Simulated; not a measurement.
# AlGaAs2: the cost of one run

Computed with an electronic-structure code (DFT PBEsol, scalar-relativistic, plane waves, PAW, unless a step's input says otherwise).

2 further runs of the same task are left out: 2 set aside as unsound or not needed. Runs told in other sessions of the task aren't counted.

## Step 1: Starting point

The structure is trigonal, space group R3m (No. 160). Conventional cell: a = 4.009 Å, b = 4.009 Å, c = 19.631 Å, α = 90.00°, β = 90.00°, γ = 120.00°. Al (site symmetry 3m) has 4 As at 2.45 to 2.46 Å in its first shell of neighbours. Around Ga (site symmetry 3m) lie 4 As at 2.45 to 2.46 Å. As (site symmetry 3m) is surrounded by 3 Ga at 2.46 Å and 1 Al at 2.46 Å. Around As (site symmetry 3m) lie 3 Al at 2.45 Å and 1 Ga at 2.45 Å.

Coordinates:

```xyz
4
Lattice="2.0044 1.1572 6.5437 -2.0044 1.1572 6.5437 0.0000 -2.3144 6.5437" Properties=species:S:1:pos:R:3 pbc="T T T"
Al    0.0000    0.0000   19.6263
Ga    0.0000    0.0000    9.8180
As    0.0000    0.0000    2.4538
As    0.0000    0.0000   12.2715
```

It goes back to an entry of the Materials Project, which need not be the stable form.

It is the result of an earlier relaxation at this level (volume 22.77 Å³/atom; gap on the mesh: 0.82 eV).

## Step 2: What is varied

The energy is mapped over two normal modes frozen in (zone-centre modes of the cell shown, which folds in the wave vector (0, 1/2, 1/2) of the primitive cell).

The axes are (1) amplitude of mode 4 (61 cm⁻¹), largest displacement: 9 values from −0.511 Å; (2) amplitude of mode 5 (61 cm⁻¹), largest displacement: 9 values from −0.511 Å.

Nothing else is relaxed (the cell and all other modes fixed). Energies count from the relaxed high-symmetry cell. Points are written as (first, second).

The modes come from a phonon run on the reference cell, made beforehand.

The patterns, per unit of each coordinate (Å):

| atom | x1 | y1 | z1 | x2 | y2 | z2 |
| --- | --- | --- | --- | --- | --- | --- |
| Al1 | 0.281 | -0.486 | 0.000 | -0.349 | -0.202 | -0.548 |
| Al2 | -0.281 | 0.486 | 0.000 | 0.349 | 0.202 | 0.548 |
| Ga3 | -0.500 | 0.866 | 0.000 | 0.111 | 0.064 | 0.992 |
| Ga4 | 0.500 | -0.866 | 0.000 | -0.111 | -0.064 | -0.992 |
| As5 | 0.463 | -0.803 | 0.000 | -0.343 | -0.198 | -0.562 |
| As6 | -0.463 | 0.803 | 0.000 | 0.343 | 0.198 | 0.562 |
| As7 | -0.293 | 0.508 | 0.000 | 0.116 | 0.067 | 0.935 |
| As8 | 0.293 | -0.508 | 0.000 | -0.116 | -0.067 | -0.935 |

## Step 3: Point (−0.383 Å, −0.511 Å)

input.yaml

```yaml
crystal:
  lattice:
    - [2.0043598368, -3.471653074, 0.0]
    - [2.0043598368, 1.1572176913, 6.5436546948]
    - [-6.0130795104, -3.471653074, 0.0]
  atoms:
    - { symbol: Al, position: [0.4463247106, 1.0420712006, 0.4843374923] }
    - { symbol: Al, position: [0.0536752894, 0.956515321, 1.0151913483] }
    - { symbol: Ga, position: [0.5955916181, 0.4229418989, -0.0162610233] }
    - { symbol: Ga, position: [0.9044083819, 0.5778377171, 0.5165208953] }
    - { symbol: As, position: [0.4114129905, 0.4188889805, 0.6105197993] }
    - { symbol: As, position: [0.0885870095, 0.3310952729, 0.1394749519] }
    - { symbol: As, position: [0.5561089564, 0.8022927767, 0.1106550293] }
    - { symbol: As, position: [-0.0561089564, 0.9483628323, 0.6395635071] }
basis:
  ecutwfc: 420
kpoints:
  mp_grid: { grid: [8, 4, 4] }
hamiltonian:
  xc: pbesol
  pseudopotentials: { kind: paw, paw: { folder: soft_1 } }
scf:
  occupations: { method: gaussian, width: 0.05 }
output:
  forces: true
  stress: true
  eigenvalues: true
```

On the command line:

```sh
dft run input.yaml --threads 2 --pin off --max-ram 4096MiB --backend cpu --events-out ev --progress --plain --runs-dir out
```

**Question.** How long does this run take on 2 threads of Arm Neoverse V2, shared host, and how much memory does it need?

About 33 s, with a peak of 0.74 GiB.
